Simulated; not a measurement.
# EuY3 (I4/mmm): exchange couplings and spin waves

Aim: map the magnet EuY3 (I4/mmm) on a Heisenberg model by the force theorem, and read spin waves, ordering temperature and anisotropy.

Method: DFT PBEsol+U (U_eff = 5 eV on Eu 4f), scalar-relativistic, plane waves, PAW.

1 further run of the same task is left out (set aside as unsound or not needed).

### Step 1. The starting structure

It takes space group I4/mmm (No. 139, tetragonal). Conventional cell: a = 5.149 Å, b = 5.149 Å, c = 10.317 Å, α = 90.00°, β = 90.00°, γ = 90.00°. Around Eu (site symmetry 4/mmm) lie 12 Y at 3.64 Å. Around Y (site symmetry -4m2) lie 8 Y at 3.64 Å and 4 Eu at 3.64 Å. Around Y (site symmetry 4/mmm) lie 4 Eu at 3.64 Å and 8 Y at 3.64 Å.

Structure file:

```cif
data_structure
_symmetry_space_group_name_H-M 'I4/mmm'
_symmetry_Int_Tables_number 139
_cell_length_a 5.1488
_cell_length_b 5.1488
_cell_length_c 10.3171
_cell_angle_alpha 90.000
_cell_angle_beta 90.000
_cell_angle_gamma 90.000
_cell_volume 273.50
loop_
_atom_site_label
_atom_site_type_symbol
_atom_site_symmetry_multiplicity
_atom_site_Wyckoff_symbol
_atom_site_fract_x
_atom_site_fract_y
_atom_site_fract_z
_atom_site_occupancy
Eu1 Eu 2 a 0.00000 0.00000 0.00000 1
Y1 Y 4 d 0.00000 0.50000 0.25000 1
Y2 Y 2 b 0.50000 0.50000 0.00000 1
```

The cell is the database one, not relaxed. At PBEsol+U (U_eff = 5 eV on Eu 4f), an earlier run found -1.70 GPa for this cell of 34.188 Å³/atom (8×8×8 mesh), no gap, moments in the atoms' spheres Eu 7.03; Y 0.07, 0.05 μB.

### Step 2. Exchange couplings, spin waves and anisotropy by the force theorem

Input file input.yaml:

```yaml
crystal:
  lattice:
    - [-2.5743809743, 2.5743809743, 5.1585549485]
    - [2.5743809743, -2.5743809743, 5.1585549485]
    - [2.5743809743, 2.5743809743, -5.1585549485]
  atoms:
    - { symbol: Eu, position: [0.0, 0.0, 0.0], spin: 7.74 }
    - { symbol: "Y", position: [0.75, 0.25, 0.5] }
    - { symbol: "Y", position: [0.25, 0.75, 0.5] }
    - { symbol: "Y", position: [0.5, 0.5, 0.0] }
basis:
  ecutwfc: 420
  ecutrho_ratio: 4
kpoints:
  mp_grid: { grid: [8, 8, 8] }
  band_path:
    path:
      - [[0.0, 0.0, 0.0], [0.0, 0.0, 0.5], [0.25, 0.25, 0.25], [0.0, 0.5, 0.0], [0.0, 0.0, 0.0], [0.5, 0.5, -0.5], [0.31226293, 0.68773707, -0.31226293]]
      - [[-0.31226293, 0.31226293, 0.31226293], [0.0, 0.0, 0.0]]
      - [[0.0, 0.0, 0.5], [-0.12452585, 0.12452585, 0.5]]
      - [[0.5, 0.5, -0.12452585], [0.5, 0.5, -0.5]]
    npoints: 6
hamiltonian:
  xc: pbesol
  hubbard: { sites: [{ species: Eu, l: f, u_eff: 5.0 }] }
scf:
  occupations: { method: gaussian, width: 0.05 }
  lower_state_search: "off"
output:
  forces: true
  stress: true
  eigenvalues: true
  populations: true
  hubbard: { sites: [{ species: Eu, l: f }] }
  eigenstates:
    nscf_kmesh: { grid: [8, 8, 8] }
    top_band: c86
    exchange_couplings: { magnetic: [{ site: 0 }] }
    magnetocrystalline_anisotropy: {}
magnetization:
  spin_polarized: true
checkpoint:
  read: start.run
  write: ck
  compress: false
  write_wavefunctions: false
  write_every: 100000
```

The run starts from a saved state of the same cell, the folder start.run.

Run with:

```console
$ dft run input.yaml --threads 4 --pin off --max-ram 9216MiB --backend cpu --events-out ev --progress --plain --runs-dir out
```

The log of the run, shortened:

```text
Warning: checkpoint.read: spin seed differs: saved 44c3d0955c8f…, current 9638b29ec7f6…; the loaded state replaces the seed-built initial guess (but the starting_ns of a DFT+U solve that opens without the state's occupation matrices), so the run may converge into the producing seed's [...]
Warning: RAYON_NUM_THREADS=4 ignored (pool sized by the plan → 4); use --threads N
Eu: projections on atomic orbitals take those of the free atom [Kr 4d10] 4f7 5s2 5p6 5d0 6s2, of charge +0.00 (hamiltonian.pseudopotentials.projection_atoms); the dataset's partial waves leave at most 1.0e-3 of an orbital's norm unspanned inside its sphere
Y: projections on atomic orbitals take those of the free atom [Ar 3d10] 4s2 4p6 4d1 5s2, of charge +0.00 (hamiltonian.pseudopotentials.projection_atoms); the dataset's partial waves leave at most 3.7e-6 of an orbital's norm unspanned inside its sphere
[...]
Pseudopotentials: kind: paw
Pseudopotential: Eu, paw, valence charge 17, recommended cutoff 420 eV (normal), Eu.paw
Pseudopotential: Y, paw, valence charge 11, recommended cutoff 420 eV (normal), Y.paw
Functional definition: PBEsol
[...]
Crystal: 4 atoms, lattice volume = 136.752 Å³
Basis set: ecut = 420 eV, 2705 PW (Γ), exchange–correlation on 90×90×90 points (8 copies of the dense FFT grid, shifted against one another)
Bands: 35, of which v1, the nominal top of the filled ones, is band 25 counted from 1 (24 counted from 0)
Symmetry: 16 space group operations
Space group: I4/mmm (ITA 139), of the structure as read, at distance tolerance 5.2e-5 Å
Magnetic group: BNS 139.531 (UNI 1191), of the structure as read, at distance tolerance 5.2e-5 Å
k-points: 59 of 512
[...]
WARN: output.eigenstates.magnetocrystalline_anisotropy: its error can be most of it. The directions' energies differ by 2.22e-5 eV, and taking the induced magnetisation to first order in the spin–orbit coupling leaves an estimated error of 9.71e-5 eV. Compare self-consistent runs with [...]
SCF converged after 3 iterations
Magnetization: 7.5687 μB (28.7844 up, 21.2156 down)
Absolute magnetization: 7.5926 μB (∫|ρ↑−ρ↓|, with the PAW one-centre terms)
Spin contamination: 0.0527 ħ² per cell (⟨S²⟩ above its minimum at these occupations)
Per-site moments (μB) at R_I (Å): [(7.03306672753817, 1.5017988515352578), (0.07335172935198632, 1.5017988515352574), (0.07335172935198654, 1.5017988515352574), (0.05141278457467945, 1.5017988515352578)]
Free energy (F): -20048.965204 eV
[...]
E sigma→0 (E₀):  -20048.960425 eV
Entropy (-TS):   -0.009557 eV (-2.389 meV/atom)
Fermi energy:    9.453682 eV
[...]
--- Forces (eV/Å), atoms counted from 1 ---
  atom   1  Eu     0.00000000     0.00000000    -0.00000000
  atom   2  Y      0.00000000     0.00000000     0.00000000
  atom   3  Y      0.00000000     0.00000000     0.00000000
  atom   4  Y      0.00000000     0.00000000     0.00000000
[...]
--- Stress (GPa, compression-positive) ---
       -1.705424       0.000000       0.000000
        0.000000      -1.705424       0.000000
        0.000000       0.000000      -1.690617
  P = ⅓ Tr σ = -1.7005 GPa (-17.005 kbar)
--- Band table (eV; the first three rows and the last of 118) ---
[...]
Occupation matrices written to <dir>
--- Löwdin populations: 4 sites ---
  site symbol       q [e]    m [muB]
     0     Eu     17.5622     7.2867
     1      Y     10.7625     0.0981
     2      Y     10.7625     0.0981
     3      Y     10.7600     0.0688
  spilling = 0.003056 (of n_electrons = 50.000000)
--- Occupation matrices: 1 shell (run DFT+U table (all-electron-ortho-atomic); ε = 3.37e-4) ---
  Eu0 f_4F: site group D4h (4/mmm)
  Eu0 f_4F up     Tr n = 6.9254  λ = 0.976 0.988 0.988 0.989 0.994 0.994 0.994  [xyz 1.00 (A2u 1.00) B1u(1.00) | 3× z3 0.33 (T1u 1.00) Eu(0.67) | 3× z(x2-y2) 0.33 (T2u 1.00) Eu(0.67)]
  Eu0 f_4F dn     Tr n = 0.0047  λ = 0.001 0.001 0.001 0.001 0.001 0.001 0.001  [7× z3 0.14 (T1u 0.43) Eu(0.57)]
  Tr n, λ and their labels are of the run-group-symmetrised matrices; stabiliser: 16 of 32 elements of G0×{1,Θ} (closed), max defect 2.7e-15 at τ = 7.2e-5
```

It took 4.1 min on 4 threads of Intel Xeon Platinum 8375C at 2.90GHz (Ice Lake), shared host; peak memory 4.1 GiB.

In short: volume 34.188 Å³/atom, pressure -1.70 GPa, a metal on this mesh, moments in the atoms' spheres Eu 7.03; Y 0.07, 0.05 μB.

The couplings, shell by shell. The energy is minus the sum of J e_i·e_j over ordered pairs of unit vectors, so each pair counts twice and positive J favours parallel moments:

```csv
atom,partner,distance (Å),neighbours,J (meV)
Eu1,Eu1,5.15,4,-0.709
Eu1,Eu1,6.31,8,-0.702
Eu1,Eu1,7.28,4,-1.108
Eu1,Eu1,9.64,16,0.157
Eu1,Eu1,10.30,4,-0.177
Eu1,Eu1,10.32,2,-0.361
Eu1,Eu1,11.51,8,0.061
Eu1,Eu1,11.53,8,0.006
Eu1,Eu1,12.08,8,-0.010
Eu1,Eu1,12.63,8,-0.002
Eu1,Eu1,14.10,16,-0.014
Eu1,Eu1,14.56,4,-0.025
Eu1,Eu1,14.58,8,0.028
Eu1,Eu1,15.45,4,0.025
```

Spin-wave energies at the named points (meV):

```csv
point,modes
Γ,0.00
X,-3.16
P,-3.77
N,-6.91
Γ,0.00
M,-2.97
S,-7.25
S0,-7.25
Γ,0.00
X,-3.16
R,-5.07
G,-5.07
M,-2.97
```

Anisotropy by the force theorem, counted from the first direction:

```csv
direction,energy (meV/cell),spread over meshes (meV/cell)
"(0.00, 0.00, 1.00)",0.0000,0.000
"(-0.71, 0.71, 0.00)",-0.0222,0.179
"(-1.00, 0.00, 0.00)",-0.0060,0.175
"(-0.50, 0.50, 0.71)",-0.0213,0.098
```

### Step 3. Outcome

```
                       quantity                                value
                strongest shell  Eu–Eu at 6.31 Å, J = -0.702 meV × 8
  highest spin wave on the path                              0.2 meV
mean-field ordering temperature      34 K at q = (0.25, -0.38, 0.38)
                     anisotropy                         not resolved
```

What this shows: The shell that weighs most is Eu–Eu at 6.31 Å and favours opposed moments. A spin-wave branch goes negative, so this collinear order is unstable against turning the moments. Mean-field theory leaves out fluctuations and tends to put the ordering too high. The program gives no random-phase temperature (state not lowest). By the program's own test the highest bands of the sum still move the couplings by 12 % and the mean-field temperature by 4 %, so they aren't converged in bands. The couplings belong to the order typed, which need not be the compound's real one. The anisotropy, 0.0222 meV per cell, is smaller than its spread over meshes, so no easy axis is named. Open d and f shells can converge to several self-consistent states; these numbers belong to the ones reached here. Spin–orbit coupling enters the anisotropy alone, not the self-consistent state or the couplings.
